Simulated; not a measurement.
Cu3O2:

```
Cu O
1.0
    -2.02298    2.02298    3.67362
     2.02298   -2.02298    3.67362
     2.02298    2.02298   -3.67362
Cu O
3 2
Cartesian
  0.0000 0.0000 0.0000
  0.0000 2.0230 1.8368
  2.0230 0.0000 1.8368
  0.0000 2.0230 0.0000
  2.0230 0.0000 0.0000
```

The cell comes from a database or a generator and needn't be the stable form of this composition.

Base run:

```yaml
Program: an electronic-structure code
Functional: LDA
Potentials_or_basis: all-electron LAPW, scalar-relativistic
Cutoff: 462 eV (chosen from the basis error)
Basis_error_allowed: 0.002 eV/atom
k_mesh: 9 × 9 × 9
Occupations: fermi-dirac, width 0.05 eV
Spin: no spin polarisation
```

Its results: pressure -11.6 GPa.

Problem. The run is repeated on the same cell with these changes: functional from LDA to PBE. What comes out?

Solution. Pressure 0.7 GPa.

PBE binds less tightly than LDA, so the same cell stands under more pressure.

Caveats: an odd number of electrons without spin polarisation forces a metal; a magnetic or distorted state may lie lower; the run has no spin polarisation.

Wall time of the runs with 5 atoms in the input: LDA band structure, 28 s; PBE band structure, 29 s. They ran on 4 threads of Arm Neoverse V2. This isn't a like-for-like benchmark. The hosts were shared with other jobs. The program was a development build.
